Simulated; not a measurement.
# Ti: candidate structures, part 2 of 3

Aim: relax 3 candidate structures of Ti by the same steps and rank them by energy.

DFT PBE, scalar-relativistic, plane waves, PAW. Earlier steps stand in the parts before.

## (7) Relaxing cell and atoms (candidate B)

input.yaml

```yaml
crystal:
  lattice:
    - [0.0, 2.0572798407, 2.0572798407]
    - [2.0572798407, 0.0, 2.0572798407]
    - [2.0572798407, 2.0572798407, 0.0]
  atoms:
    - { symbol: Ti, position: [0.0, 0.0, 0.0] }
basis:
  ecutwfc: 420
kpoints:
  mp_grid: { grid: [24, 24, 24] }
hamiltonian:
  xc: pbe
scf:
  occupations: { method: gaussian, width: 0.1 }
output:
  forces: true
  stress: true
  eigenvalues: true
relax:
  adjacent_minimum: "off"
  f_tol: 0.01
  max_steps: 80
  cell: { stress_tol: 0.05 }
```

Log:

```text
Warning: RAYON_NUM_THREADS=1 ignored (pool sized by the plan → 1); use --threads N
Engine: dft, x86_64-unknown-linux-gnu
Pseudopotentials: kind: paw
Pseudopotential: Ti, paw, valence charge 12, recommended cutoff 420 eV (normal), Ti.paw
Functional definition: PBE
  parameter kappa = 0.804
  parameter beta = 0.06672455060314922
  exchange = pbe_x(kappa = kappa, mu = beta*pi^2/3)
  correlation = pbe_c(beta = beta)
Crystal: 1 atoms, lattice volume = 17.414 Å³
Basis set: ecut = 420 eV, 331 PW (Γ), exchange–correlation on 40×40×40 points (8 copies of the dense FFT grid, shifted against one another)
Bands: 10, of which v1, the nominal top of the filled ones, is band 6 counted from 1 (5 counted from 0)
Symmetry: 48 space group operations
Space group: Fm-3m (ITA 225), of the structure as read, at distance tolerance 2.6e-5 Å
k-points: 413 of 13824
Non-local potential: Ti, projectors of the file, l = 0: 3, l = 1: 2, l = 2: 3, l = 3: 1
PAW form: soft (Blöchl's): semilocal exchange-correlation on the pseudo side does not see the compensation charge
PAW one-centre angular grid: Ti, 590 points (default); XC on 64 Gauss nodes
Initial density: superposition of atomic densities (neutral atoms: chi_scale 0, normalization atom), corrected by the library's trained network
Initial wavefunctions: pseudopotential atomic-orbital guess
Functional: x = pbe(κ = 0.804, μ = 0.2195149727645171), c = pbe(β = 0.06672455060314922)
SCF iter   1: F=—  HF=-2499.612886 eV  |F-HF|=—  |Δ(HF+E_count)|=         —  Δρ=2.30e-3  dr2=3.41e-4  ethr=1.77e-3  ⟨swp⟩=4.3  Hψ=21632  notcnv=0
preconditioner: auto → none  [metal: Δε(μ)=0.006 eV  Ē_g=4.114 eV  σ=0.100 eV  W_gap=0.03  n_scr=0 (ndim 8)  ℏωp=17.8 eV  f_vac=0.000  D(μ)=1.78/eV (n_scr^D=14)]
SCF iter   2: F=—  HF=-2499.612866 eV  |F-HF|=—  |Δ(HF+E_count)|=   1.94e-5  Δρ=1.11e-3  dr2=4.99e-5  ethr=2.84e-6  ⟨swp⟩=2.0  Hψ=8469  notcnv=0
SCF iter   3: F=—  HF=-2499.612964 eV  |F-HF|=—  |Δ(HF+E_count)|=   9.74e-5  Δρ=3.79e-4  dr2=1.19e-5  ethr=4.16e-7  ⟨swp⟩=2.9  Hψ=6453  notcnv=0
SCF iter   4: F=—  HF=-2499.612971 eV  |F-HF|=—  |Δ(HF+E_count)|=   7.27e-6  Δρ=4.24e-5  dr2=2.65e-7  ethr=9.88e-8  ⟨swp⟩=3.0  Hψ=6629  notcnv=0
iter 5 did not close the SCF: its close was put off for the readings that it lacked (scf_convergence_deferred on its scf_iter line)
SCF iter   5: F=-2499.612971 eV  HF=-2499.612971 eV  |F-HF|=1.77e-8  |Δ(HF+E_count)|=   2.82e-8  Δρ=1.13e-5  dr2=2.25e-8  ethr=2.21e-9  ⟨swp⟩=2.9  Hψ=6737  notcnv=0
SCF iter   6: F=-2499.612971 eV  HF=-2499.612971 eV  |F-HF|=3.26e-9  |Δ(HF+E_count)|=   4.95e-9  Δρ=4.76e-6  dr2=4.24e-9  ethr=1.88e-10  ⟨swp⟩=2.1  Hψ=12652  notcnv=0
SCF 1 converged in 6 iterations: F = -2499.612971 eV  dr2 = 4.24e-9
relax step   1: F+E_penalty+E_count = -2499.61297109 eV  Δ(F+E_penalty+E_count) = +0.000e0 eV  max|allowed force component| = 0.000e0 eV/Å  Δτ_max = 0.0000 Å  P = -0.188 GPa  Ω = 17.414 Å³  (6 SCF iters, dr2 threshold 1.00e-7 eV, accepted)
Crystal: 1 atoms, lattice volume = 17.355 Å³
Initial density: handed on by an earlier stage of this run
Initial wavefunctions: those handed on with the density
iter 1 solved again at ethr=1.19e-8 eV; its pass at ethr=3.10e-3 eV (dr2=1.42e-6 eV) is discarded
SCF iter   1: F=—  HF=-2499.612976 eV  |F-HF|=—  |Δ(HF+E_count)|=         —  Δρ=9.97e-5  dr2=1.85e-6  ethr=1.19e-8  ⟨swp⟩=2.0  Hψ=27698  notcnv=0
preconditioner: auto → none  [metal: Δε(μ)=0.008 eV  Ē_g=4.123 eV  σ=0.100 eV  W_gap=0.05  n_scr=0 (ndim 8)  ℏωp=17.8 eV  f_vac=0.000  D(μ)=1.78/eV (n_scr^D=14)]
SCF iter   2: F=—  HF=-2499.612979 eV  |F-HF|=—  |Δ(HF+E_count)|=   2.92e-6  Δρ=5.70e-5  dr2=3.03e-7  ethr=1.19e-8  ⟨swp⟩=2.3  Hψ=6230  notcnv=0
SCF iter   3: F=-2499.612979 eV  HF=-2499.612979 eV  |F-HF|=6.39e-8  |Δ(HF+E_count)|=   3.22e-8  Δρ=1.95e-5  dr2=2.38e-8  ethr=7.38e-10  ⟨swp⟩=5.0  Hψ=18105  notcnv=0
SCF 2 converged in 3 iterations: F = -2499.612979 eV  dr2 = 2.38e-8
relax step   2: F+E_penalty+E_count = -2499.61297887 eV  Δ(F+E_penalty+E_count) = -7.777e-6 eV  max|allowed force component| = 0.000e0 eV/Å  Δτ_max = 0.0000 Å  P = +0.176 GPa  Ω = 17.355 Å³  energy of the carried Pulay correction = +5.282e-6 eV  (3 SCF iters, dr2 threshold 8.85e-8 eV, accepted)
Crystal: 1 atoms, lattice volume = 17.384 Å³
iter 1 solved again at ethr=1.91e-9 eV; its pass at ethr=3.10e-3 eV (dr2=2.29e-7 eV) is discarded
SCF iter   1: F=—  HF=-2499.612989 eV  |F-HF|=—  |Δ(HF+E_count)|=         —  Δρ=4.23e-5  dr2=3.47e-7  ethr=1.91e-9  ⟨swp⟩=2.0  Hψ=26921  notcnv=0
preconditioner: auto → none  [metal: Δε(μ)=0.009 eV  Ē_g=4.115 eV  σ=0.100 eV  W_gap=0.05  n_scr=0 (ndim 8)  ℏωp=17.8 eV  f_vac=0.000  D(μ)=1.78/eV (n_scr^D=14)]
SCF iter   2: F=-2499.612992 eV  HF=-2499.612992 eV  |F-HF|=2.99e-8  |Δ(HF+E_count)|=   2.98e-6  Δρ=1.80e-5  dr2=3.78e-8  ethr=6.48e-10  ⟨swp⟩=2.8  Hψ=15383  notcnv=0
SCF 3 converged in 2 iterations: F = -2499.612992 eV  dr2 = 3.78e-8
relax step   3: F+E_penalty+E_count = -2499.61299182 eV  Δ(F+E_penalty+E_count) = -1.295e-5 eV  max|allowed force component| = 0.000e0 eV/Å  Δτ_max = 0.0000 Å  P = -0.001 GPa  Ω = 17.384 Å³  energy of the carried Pulay correction = +2.729e-6 eV  (2 SCF iters, dr2 threshold 7.78e-8 eV, accepted)
Initial wavefunctions: pseudopotential atomic-orbital guess (no wavefunctions were taken with the density)
iter 1 solved again at ethr=2.77e-8 eV; its pass at ethr=3.10e-3 eV (dr2=3.32e-6 eV) is discarded
SCF iter   1: F=—  HF=-2499.612987 eV  |F-HF|=—  |Δ(HF+E_count)|=         —  Δρ=1.75e-5  dr2=3.61e-8  ethr=2.77e-8  ⟨swp⟩=2.1  Hψ=31173  notcnv=0
SCF iter   2: F=—  HF=-2499.612989 eV  |F-HF|=—  |Δ(HF+E_count)|=   2.70e-6  Δρ=4.25e-6  dr2=3.31e-9  ethr=3.01e-10  ⟨swp⟩=2.1  Hψ=6552  notcnv=0
SCF iter   3: F=—  HF=-2499.612989 eV  |F-HF|=—  |Δ(HF+E_count)|=  4.68e-10  Δρ=1.98e-6  dr2=2.47e-10  ethr=2.76e-11  ⟨swp⟩=2.9  Hψ=6744  notcnv=0
SCF iter   4: F=—  HF=-2499.612989 eV  |F-HF|=—  |Δ(HF+E_count)|=  4.12e-10  Δρ=4.38e-7  dr2=1.34e-11  ethr=2.06e-12  ⟨swp⟩=2.3  Hψ=5466  notcnv=0
SCF iter   5: F=-2499.612989 eV  HF=-2499.612989 eV  |F-HF|=0.00e0  |Δ(HF+E_count)|=  2.09e-11  Δρ=5.00e-8  dr2=1.91e-13  ethr=1.00e-12  ⟨swp⟩=4.4  Hψ=13385  notcnv=0
SCF 4 converged in 5 iterations: F = -2499.612989 eV  dr2 = 1.91e-13
relax step   4: F+E_penalty+E_count = -2499.61298942 eV  Δ(F+E_penalty+E_count) = +2.396e-6 eV  max|allowed force component| = 0.000e0 eV/Å  Δτ_max = 0.0000 Å  P = -0.001 GPa  Ω = 17.384 Å³  stress off target by 5.75e-4 GPa  SCF on the basis re-selected at this cell (its energy is not comparable with the rows above)  (5 SCF iters)
basis re-selected at this cell: Δ(F+E_penalty+E_count) = +2.396e-6 eV, ΔP = -0.000 GPa vs the last step (what re-selecting the basis moved, of the pressure what is left beyond the Pulay correction that the steps carried, after the strain that the cell walked since its last selection, with what the two solves' SCF thresholds leave and, on support functions, any second-order correction that the steps lacked; it is no measure of the basis error at this ecutwfc). This SCF's stress stands 5.75e-4 GPa from its target on what of the cell is left free (relax.cell.stress_tol is 5.00e-2 GPa) and its largest allowed force component is 0.00e0 eV/Å (relax.f_tol is 1.00e-2 eV/Å): within both
SCF converged after 5 iterations
Free energy (F): -2499.612989 eV
Harris-Foulkes:  -2499.612989 eV  (|F-HF|=0.00e0)
Internal energy: -2499.604083 eV  (E = F + TS)
E sigma→0 (E₀):  -2499.608536 eV
Entropy (-TS):   -0.008907 eV (-8.907 meV/atom)
Fermi energy:    13.247766 eV
--- Per-component energies (eV) ---
  E_band       = -157.340009
  E_kinetic    = 272.473248
  E_local      = -813.289548  (includes V_loc(G=0)·N_el)
  E_nonlocal   = 8.132713
  E_hartree    = 334.087212
  E_xc         = -97.438225
  E_vxc        = -121.899417  (∫ρ·V_xc dr)
  E_paw        = -1047.614647  (= ΣΔE_a)
  E_vpaw       = -170.931547  (= ΣTr[D̂ρ^β])
  E_aug_tail   = 0.000104  (compensation charges beyond the density's cutoff)
  E_ewald      = -1155.954941
  E_smearing   = -0.008907  (= −TS)
  E_closure    = 0.000000  (closes the sum)
  Σ components = -2499.612989   (vs F -2499.612989, Δ=0.00e0)
--- Forces (eV/Å), atoms counted from 1 ---
  atom   1  Ti    -0.00000000    -0.00000000    -0.00000000
  max |Σ_I F_I| component: 5.75e-32 eV/Å
--- Stress (GPa, compression-positive) ---
       -0.000575       0.000000      -0.000000
        0.000000      -0.000575       0.000000
       -0.000000       0.000000      -0.000575
  P = ⅓ Tr σ = -0.0006 GPa (-0.006 kbar)
--- Band table (eV; the first three rows and the last of 413) ---
  k-point 0: bands = ["-43.4189", "-19.2942", "-19.2942", "-19.2942", "7.1800", "14.1263", "14.1263", "14.1263", "15.7612", "15.7612"]
  k-point 1: bands = ["-43.4168", "-19.3060", "-19.2957", "-19.2957", "7.2364", "14.0909", "14.1472", "14.1472", "15.7475", "15.7475"]
  k-point 2: bands = ["-43.4108", "-19.3406", "-19.3000", "-19.3000", "7.4032", "13.9902", "14.2052", "14.2052", "15.7117", "15.7117"]
  k-point 412: bands = ["-43.2560", "-19.7260", "-19.7260", "-19.5390", "11.7298", "12.8662", "12.8662", "15.3854", "17.1061", "21.6119"]
--- Relaxed structure (3 steps of the walk, 3 accepted, 1 SCFs on fresh bases) ---
  F+E_penalty+E_count = -2499.61298942 eV   max|allowed force component| = 0.000e0 eV/Å   (the final SCF, on the basis selected at the relaxed cell)
  cell:  # Å, volume = 17.3840 Å³
    - [1.305689083429495e-34, 2.0560783986206452, 2.0560783986206452]
    - [2.0560783986206452, 1.0590063993173865e-34, 2.0560783986206452]
    - [2.0560783986206452, 2.0560783986206452, -2.4668268411210836e-35]
  atoms:
    - { symbol: Ti, position: [0.0, 0.0, 0.0] }
```

It took 15 s on 1 thread of an x86-64 CPU, shared host; peak memory 0.44 GiB.

The steps of the relaxation:

| step | E - E(step 1) (eV/cell) | largest force component (eV/Å) | pressure (GPa) | volume (Å³) |
| --- | --- | --- | --- | --- |
| 1 | 0.0000 | 0.0000 | -0.19 | 17.41 |
| 2 | 0.0000 | 0.0000 | 0.18 | 17.36 |
| 3 | 0.0000 | 0.0000 | 0.00 | 17.38 |
| 4 | 0.0000 | 0.0000 | 0.00 | 17.38 |

Step 1 is the start. Step 4 repeats the geometry before it on a plane-wave basis chosen anew for that cell, so its energy need not be comparable with the rows above.

Lengths and angles in the start's conventional setting:

|  | before | after | change |
| --- | --- | --- | --- |
| a (Å) | 4.115 | 4.112 | -0.1 % |
| b (Å) | 4.115 | 4.112 | -0.1 % |
| c (Å) | 4.115 | 4.112 | -0.1 % |
| volume (Å³/atom) | 17.41 | 17.38 | -0.2 % |
| shortest distance (Å) | 2.909 | 2.908 | -0.1 % |
| space group (0.01 Å) | Fm-3m | Fm-3m | same |

Forces and stress were held to the start's 48 operations: a distortion of lower symmetry was not tested.

## (8) Candidate C: structure reported for this formula (Im-3m, No. 229)

The structure is cubic, space group Im-3m (No. 229). The conventional cell has a = 3.282 Å, b = 3.282 Å, c = 3.282 Å, α = 90.00°, β = 90.00°, γ = 90.00°. Ti (site symmetry m-3m) is surrounded by 8 Ti at 2.84 Å.

```
CELL_PARAMETERS angstrom
-1.64100 1.64100 1.64100
1.64100 -1.64100 1.64100
1.64100 1.64100 -1.64100
ATOMIC_POSITIONS crystal
Ti 0.00000 0.00000 0.00000
```

## (9) Probe: one point at the start (candidate C)

input.yaml

```yaml
crystal:
  lattice:
    - [-1.641, 1.641, 1.641]
    - [1.641, -1.641, 1.641]
    - [1.641, 1.641, -1.641]
  atoms:
    - { symbol: Ti, position: [0.0, 0.0, 0.0] }
basis:
  ecutwfc: 420
kpoints:
  mp_grid: { grid: [8, 8, 8] }
hamiltonian:
  xc: pbe
scf:
  occupations: { method: gaussian, width: 0.1 }
  lower_state_search: "off"
output:
  forces: true
  stress: true
  eigenvalues: true
```

Log, cut to the lines that bear on the results:

```text
Warning: RAYON_NUM_THREADS=1 ignored (pool sized by the plan → 1); use --threads N
[...]
[... 3 set-up lines as earlier in the session ...]
[...]
Crystal: 1 atoms, lattice volume = 17.676 Å³
Basis set: ecut = 420 eV, 369 PW (Γ), exchange–correlation on 40×40×40 points (8 copies of the dense FFT grid, shifted against one another)
[...]
Fermi energy:    12.859979 eV
[...]
--- Forces (eV/Å), atoms counted from 1 ---
  atom   1  Ti     0.00000000    -0.00000000    -0.00000000
[...]
--- Stress (GPa, compression-positive) ---
       -2.687842      -0.000000      -0.000000
        0.000000      -2.687842      -0.000000
        0.000000       0.000000      -2.687842
  P = ⅓ Tr σ = -2.6878 GPa (-26.878 kbar)
--- Band table (eV; the first three rows and the last of 29) ---
  k-point 0: bands = ["-43.6571", "-19.5480", "-19.5480", "-19.5480", "6.9628", "13.8389", "13.8389", "13.8389", "15.5635", "15.5635"]
[...]
```

It took 0.57 s on 1 thread of an x86-64 CPU, shared host; peak memory 0.32 GiB.

Read-out: pressure -2.7 GPa, largest force 0.00 eV/Å, gap on this mesh none (metal). The gap decides the next run's mesh: 24×24×24 points.

(Part 2 of 3 ends here.)
